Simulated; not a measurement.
# TiAl3: a closer look at a trial structure

The task, for TiAl3: compute bands, density of states and charges, tighten the relaxation, test it by its phonons and repeat the electronic structure at other levels of theory.

Method: DFT PBE, scalar-relativistic, plane waves, PAW, unless a step names another level.

1 further run of the same task is left out (set aside as unsound or not needed).

## (1) The structure to begin with

Symmetry: Pm-3m, No. 221, cubic system. Conventional cell: a = 3.980 Å, b = 3.980 Å, c = 3.980 Å, α = 90.00°, β = 90.00°, γ = 90.00°. Around Ti (site symmetry m-3m) lie 12 Al at 2.81 Å. Al (site symmetry 4/mmm) has 4 Ti at 2.81 Å and 8 Al at 2.81 Å as nearest neighbours.

Structure file:

```cif
data_structure
_symmetry_space_group_name_H-M 'P 1'
_symmetry_Int_Tables_number 1
_cell_length_a 3.9800
_cell_length_b 3.9800
_cell_length_c 3.9800
_cell_angle_alpha 90.000
_cell_angle_beta 90.000
_cell_angle_gamma 90.000
_cell_volume 63.04
loop_
_atom_site_label
_atom_site_type_symbol
_atom_site_fract_x
_atom_site_fract_y
_atom_site_fract_z
_atom_site_occupancy
Ti1 Ti 0.00000 0.00000 0.00000 1
Al1 Al 0.50000 0.50000 0.00000 1
Al2 Al 0.50000 0.00000 0.50000 1
Al3 Al 0.00000 0.50000 0.50000 1
```

At a tolerance of 0.05 Å it has space group Pm-3m (No. 221); it has 15.76 Å³/atom, an uncorrected energy of -0.37 eV/atom over the elements.

## (2) Electronic structure at the relaxed geometry

input.yaml

```yaml
crystal:
  lattice:
    - [3.9799891745, 0.0, 0.0]
    - [0.0, 3.9799891745, 0.0]
    - [0.0, 0.0, 3.9799891745]
  atoms:
    - { symbol: Ti, position: [0.0, 0.0, 0.0] }
    - { symbol: Al, position: [0.5, 0.5, 0.0] }
    - { symbol: Al, position: [0.5, 0.0, 0.5] }
    - { symbol: Al, position: [0.0, 0.5, 0.5] }
basis:
  ecutwfc: 420
kpoints:
  mp_grid: { grid: [12, 12, 12] }
  band_path:
    path:
      - [[0.0, 0.0, 0.0], [0.0, 0.5, 0.0], [0.5, 0.5, 0.0], [0.0, 0.0, 0.0], [0.5, 0.5, 0.5], [0.0, 0.5, 0.0]]
      - [[0.5, 0.5, 0.5], [0.5, 0.5, 0.0]]
    npoints: 14
hamiltonian:
  xc: pbe
scf:
  occupations: { method: gaussian, width: 0.1 }
  n_extra_bands: 10
output:
  forces: true
  stress: true
  eigenvalues: true
  populations: true
  dos: { projected: true, de: 0.02, nscf_kmesh: { grid: [15, 15, 15] } }
  bader: true
  write_density: true
  write_potential: true
  elf: true
  volumetric_format: npy
```

Run with:

```bash
> dft run input.yaml --threads 1 --pin off --max-ram 2560MiB --backend cpu --events-out ev --progress --plain --runs-dir out
```

Log:

```text
Warning: RAYON_NUM_THREADS=1 ignored (pool sized by the plan → 1); use --threads N
scf.n_extra_bands = 10 over 11 filled bands (N_el = 21.0): the run solves 21 bands
Engine: dft, x86_64-unknown-linux-gnu
Pseudopotentials: kind: paw
Pseudopotential: Ti, paw, valence charge 12, recommended cutoff 420 eV (normal), Ti.paw
Pseudopotential: Al, paw, valence charge 3, recommended cutoff 420 eV (normal), Al.paw
Functional definition: PBE
  parameter kappa = 0.804
  parameter beta = 0.06672455060314922
  exchange = pbe_x(kappa = kappa, mu = beta*pi^2/3)
  correlation = pbe_c(beta = beta)
Crystal: 4 atoms, lattice volume = 63.044 Å³
Basis set: ecut = 420 eV, 1237 PW (Γ), exchange–correlation on 54×54×54 points (8 copies of the dense FFT grid, shifted against one another)
Bands: 21, of which v1, the nominal top of the filled ones, is band 11 counted from 1 (10 counted from 0)
Symmetry: 48 space group operations
Space group: Pm-3m (ITA 221), of the structure as read, at distance tolerance 4.0e-5 Å
k-points: 84 of 1728
Non-local potential: Ti, projectors of the file, l = 0: 3, l = 1: 2, l = 2: 3, l = 3: 1
Non-local potential: Al, projectors of the file, l = 0: 2, l = 1: 2, l = 2: 1
PAW form: soft (Blöchl's): semilocal exchange-correlation on the pseudo side does not see the compensation charge
PAW one-centre angular grid: Ti, 590 points (default); XC on 64 Gauss nodes
PAW one-centre angular grid: Al, 110 points (default); XC on 64 Gauss nodes
Initial density: superposition of atomic densities (neutral atoms: chi_scale 0, normalization atom), corrected by the library's trained network
Initial wavefunctions: pseudopotential atomic-orbital guess
Functional: x = pbe(κ = 0.804, μ = 0.2195149727645171), c = pbe(β = 0.06672455060314922)
SCF iter   1: F=—  HF=-4113.653277 eV  |F-HF|=—  |Δ(HF+E_count)|=         —  Δρ=2.46e-3  dr2=8.36e-3  ethr=1.77e-3  ⟨swp⟩=5.9  Hψ=9784  notcnv=0  defer=8
preconditioner: auto → Kerker (q_TF=auto, 2.272 Å⁻¹)  [metal: Δε(μ)=0.009 eV  Ē_g=7.927 eV  σ=0.100 eV  W_gap=0.05  n_scr=18 (ndim 8)  ℏωp=16.9 eV  f_vac=0.000  D(μ)=2.76/eV (n_scr^D=26)]
SCF iter   2: F=—  HF=-4113.652543 eV  |F-HF|=—  |Δ(HF+E_count)|=   7.34e-4  Δρ=1.26e-3  dr2=2.11e-3  ethr=3.98e-5  ⟨swp⟩=1.0  Hψ=2436  notcnv=0  defer=22
SCF iter   3: F=—  HF=-4113.652317 eV  |F-HF|=—  |Δ(HF+E_count)|=   2.26e-4  Δρ=3.11e-4  dr2=1.28e-4  ethr=1.00e-5  ⟨swp⟩=1.0  Hψ=1504  notcnv=0  defer=22
SCF iter   4: F=—  HF=-4113.652298 eV  |F-HF|=—  |Δ(HF+E_count)|=   1.92e-5  Δρ=6.62e-5  dr2=3.68e-6  ethr=6.07e-7  ⟨swp⟩=1.1  Hψ=1507  notcnv=0  defer=22
SCF iter   5: F=—  HF=-4113.652440 eV  |F-HF|=—  |Δ(HF+E_count)|=   1.42e-4  Δρ=1.23e-5  dr2=1.17e-7  ethr=1.75e-8  ⟨swp⟩=2.1  Hψ=1911  notcnv=0  defer=22
SCF iter   6: F=-4113.652439 eV  HF=-4113.652439 eV  |F-HF|=1.92e-8  |Δ(HF+E_count)|=   1.26e-8  Δρ=4.43e-6  dr2=2.18e-8  ethr=4.76e-10  ⟨swp⟩=9.7  Hψ=9030  notcnv=0
SCF 1 converged in 6 iterations: F = -4113.652439 eV  dr2 = 2.18e-8
NSCF: frozen V_eff on 86 k-points
NSCF: frozen V_eff on 120 k-points
SCF converged after 6 iterations
Free energy (F): -4113.652439 eV
Harris-Foulkes:  -4113.652439 eV  (|F-HF|=1.92e-8)
Internal energy: -4113.638502 eV  (E = F + TS)
E sigma→0 (E₀):  -4113.645471 eV
Entropy (-TS):   -0.013938 eV (-3.484 meV/atom)
Fermi energy:    10.270737 eV
--- Per-component energies (eV) ---
  E_band       = -150.641244
  E_kinetic    = 344.514888
  E_local      = -1193.270105  (includes V_loc(G=0)·N_el)
  E_nonlocal   = 40.428339
  E_hartree    = 525.996358
  E_xc         = -218.131119
  E_vxc        = -210.775662  (∫ρ·V_xc dr)
  E_paw        = -2450.965623  (= ΣΔE_a)
  E_vpaw       = -183.537818  (= ΣTr[D̂ρ^β])
  E_aug_tail   = 0.000120  (compensation charges beyond the density's cutoff)
  E_ewald      = -1162.211360
  E_smearing   = -0.013938  (= −TS)
  E_closure    = -0.000000  (closes the sum)
  Σ components = -4113.652439   (vs F -4113.652439, Δ=0.00e0)
--- Forces (eV/Å), atoms counted from 1 ---
  atom   1  Ti    -0.00000000     0.00000000     0.00000000
  atom   2  Al     0.00000000    -0.00000000    -0.00000000
  atom   3  Al     0.00000000    -0.00000000    -0.00000000
  atom   4  Al     0.00000000    -0.00000000     0.00000000
  max |Σ_I F_I| component: 1.77e-30 eV/Å
--- Stress (GPa, compression-positive) ---
       -0.003528      -0.000000       0.000000
        0.000000      -0.003528      -0.000000
        0.000000       0.000000      -0.003528
  P = ⅓ Tr σ = -0.0035 GPa (-0.035 kbar)
--- Band table (eV; the first three rows and the last of 84) ---
  k-point 0: bands = ["-46.7169", "-23.0212", "-23.0212", "-23.0212", "-0.4651", "7.1953", "7.1953", "8.0977", "8.0977", "8.0977", "10.4087", "10.4087", "10.4087", "10.9844", "14.2177", "14.2177", "15.8677", "15.8677", "15.8677", "18.1798", "18.1798"]
  k-point 1: bands = ["-46.7168", "-23.0225", "-23.0212", "-23.0212", "-0.3984", "6.6291", "7.2410", "8.0952", "8.0952", "8.4279", "10.4235", "10.4235", "10.4238", "11.2835", "13.9889", "14.3157", "15.7803", "15.7803", "15.8940", "17.5758", "17.5758"]
  k-point 2: bands = ["-46.7167", "-23.0259", "-23.0209", "-23.0209", "-0.1996", "5.6625", "7.3737", "8.0863", "8.0863", "8.8731", "10.4655", "10.4757", "10.4757", "11.8957", "13.4331", "14.6855", "15.3516", "15.3516", "15.9383", "17.3380", "17.3380"]
  k-point 83: bands = ["-46.7148", "-23.0351", "-23.0351", "-23.0351", "5.1292", "5.1292", "5.1292", "5.3400", "6.7738", "6.7738", "6.7738", "10.4326", "11.4546", "11.4546", "12.9608", "12.9608", "12.9608", "21.6981", "21.6981", "21.6981", "21.9433"]
--- Löwdin populations: 4 sites ---
  site symbol       q [e]
     0     Ti     11.5348
     1     Al      3.1063
     2     Al      3.1063
     3     Al      3.1063
  spilling = 0.006963 (of n_electrons = 21.000000)
--- Bader charges: 4 sites ---
  site symbol  charge [e]  shift [e]
     0     Ti      0.7881     0.0000
     1     Al     -0.2627     0.0000
     2     Al     -0.2627     0.0000
     3     Al     -0.2627     0.0000
  estimated error of the sums over rays = 3.4e-4 e
```

Run time: 29 s. Hardware: 1 thread of Intel Xeon at 2.70GHz, shared host; peak memory 0.41 GiB.

Site by site:

```csv
atom,Löwdin electrons,Bader charge (e),Bader volume (Å³)
Ti1,11.53,+0.79,12.7
Al2,3.11,-0.26,16.8
Al3,3.11,-0.26,16.8
Al4,3.11,-0.26,16.8
```

From bands.tsv, the levels nearest the Fermi level at the path's corners, in eV from the Fermi level:

```tsv
point	band 7	band 8	band 9	band 10	band 11	band 12	band 13	band 14
Γ	-3.08	-2.17	-2.17	-2.17	0.14	0.14	0.14	0.71
X	-2.25	-2.25	-2.15	0.38	0.70	0.70	0.93	1.00
M	-6.12	-5.00	-1.26	-1.26	0.60	0.86	1.07	1.12
Γ	-3.08	-2.17	-2.17	-2.17	0.14	0.14	0.14	0.71
R	-5.14	-4.93	-3.50	-3.50	-3.50	0.16	1.18	1.18
X	-2.25	-2.25	-2.15	0.38	0.70	0.70	0.93	1.00
R	-5.14	-4.93	-3.50	-3.50	-3.50	0.16	1.18	1.18
M	-6.12	-5.00	-1.26	-1.26	0.60	0.86	1.07	1.12
```

Counts of states by energy window (eV from the Fermi level), total and by projection:

```csv
from,to,total,Ti 3d,Al 3s,Al 3p
-8,-7,0.74,0.04,0.24,0.40
-7,-6,0.97,0.05,0.31,0.52
-6,-5,1.28,0.14,0.47,0.61
-5,-4,1.18,0.18,0.31,0.63
-4,-3,1.70,0.32,0.24,1.07
-3,-2,2.52,0.82,0.16,1.47
-2,-1,1.69,0.82,0.10,0.74
-1,0,1.45,0.83,0.11,0.43
0,1,3.49,2.18,0.19,0.76
1,2,2.95,1.75,0.28,0.56
2,3,2.70,1.07,0.71,0.58
3,4,2.22,0.57,0.47,0.86
4,5,1.87,0.30,0.38,0.78
5,6,2.61,0.38,0.39,1.35
```

A further 9 or so states lie below the table's range.

Density in a lattice plane of the grid's cell (edges 3.98 and 3.98 Å, at 0.000 of the third edge), which holds Ti and Al.

Ten even steps from ' ' (0.06 e/Å³) to '@' (10.23 e/Å³):
```
@@%%##==::                              ::==##%%
##**==::..                              ..::==**
--::::..                                  ..::::
                                                
                                                
                                                
                                                
                                                
                                                
                                                
                                                
                                                
                                                
                                                
                                                
                                                
--::::..                                  ..::::
##**==::..                              ..::==**
@@%%##==::                              ::==##%%
@@@@##++::                              ::++##@@
```
Columns run along the first of these edges and rows up along the second, over one cell in 24 and 20 even steps from the bottom left corner. Atoms in the plane (fractional): Ti at (0.00, 0.00), Al at (0.50, 0.50).

ELF in the same plane.

Ten even steps from '0' (0.00) to '9' (0.63):
```
137984112356665321148973
789973113467776431137998
999742134678887643124799
554322357899999875322345
111123578999999987532111
111246799887678899764211
223468998632123689986432
445689985200000258998654
566789974101210147998766
667899973113331137999876
566789974101210147998766
445689985200000258998654
223468998632123689986432
111246799887678899764211
111123578999999987532111
554322357899999875322345
999742134678887643124799
789973113467776431137998
137984112356665321148973
015884111345654311148851
```
Columns run along the first of these edges and rows up along the second, over one cell in 24 and 20 even steps from the bottom left corner. Atoms in the plane (fractional): Ti at (0.00, 0.00), Al at (0.50, 0.50).

Both are smooth fields of the valence electrons: close to the nuclei they are not physical.

Maxima of ELF outside the ion cores: 0.69 on the Al–Al line, 1.3 Å from Al.

## (3) Changing settings: mp_grid.grid [4, 4, 4]

input.yaml

```yaml
crystal:
  lattice:
    - [3.9799891745, 0.0, 0.0]
    - [0.0, 3.9799891745, 0.0]
    - [0.0, 0.0, 3.9799891745]
  atoms:
    - { symbol: Ti, position: [0.0, 0.0, 0.0] }
    - { symbol: Al, position: [0.5, 0.5, 0.0] }
    - { symbol: Al, position: [0.5, 0.0, 0.5] }
    - { symbol: Al, position: [0.0, 0.5, 0.5] }
basis:
  ecutwfc: 420
kpoints:
  mp_grid: { grid: [4, 4, 4] }
hamiltonian:
  xc: pbe
scf:
  occupations: { method: gaussian, width: 0.1 }
output:
  forces: true
  eigenvalues: true
  stress: true
```

Run with:

```bash
> dft run input.yaml --threads 1 --pin off --max-ram 2560MiB --backend cpu --events-out ev --progress --plain --runs-dir out
```

Log, cut to the lines that bear on the results:

```text
Warning: RAYON_NUM_THREADS=1 ignored (pool sized by the plan → 1); use --threads N
[...]
[... 4 set-up lines as earlier in the session ...]
[...]
Crystal: 4 atoms, lattice volume = 63.044 Å³
[...]
  atom   4  Al     0.00000000    -0.00000000    -0.00000000
[...]
--- Stress (GPa, compression-positive) ---
        0.094837       0.000000       0.000000
       -0.000000       0.094837       0.000000
        0.000000      -0.000000       0.094837
  P = ⅓ Tr σ = 0.0948 GPa (0.948 kbar)
--- Band table (eV; the first three rows and the last of 10) ---
  k-point 0: bands = ["-46.7203", "-23.0237", "-23.0237", "-23.0237", "-0.4659", "7.1949", "7.1949", "8.0971", "8.0971", "8.0971", "10.4074", "10.4074", "10.4074", "10.9835", "14.2170"]
[...]
```

Run time: 1 s. Hardware: 1 thread of Intel Xeon at 2.70GHz, shared host; peak memory 0.31 GiB.

```csv
run,ending,energy change,pressure (GPa),gap (eV),force (eV/Å),cycles,time
step 2,converged,0,0.0,0.00,0.00,6,29 s
variant,converged,-9.0 meV/atom,0.1,0.00,0.00,6,1 s
```

Changing the k-point mesh moves the energy by -9.0 meV/atom. The energy is not variational in the mesh, so the sign tells nothing. The variant is not converged in its settings.

(Continued in part 2 of 4.)
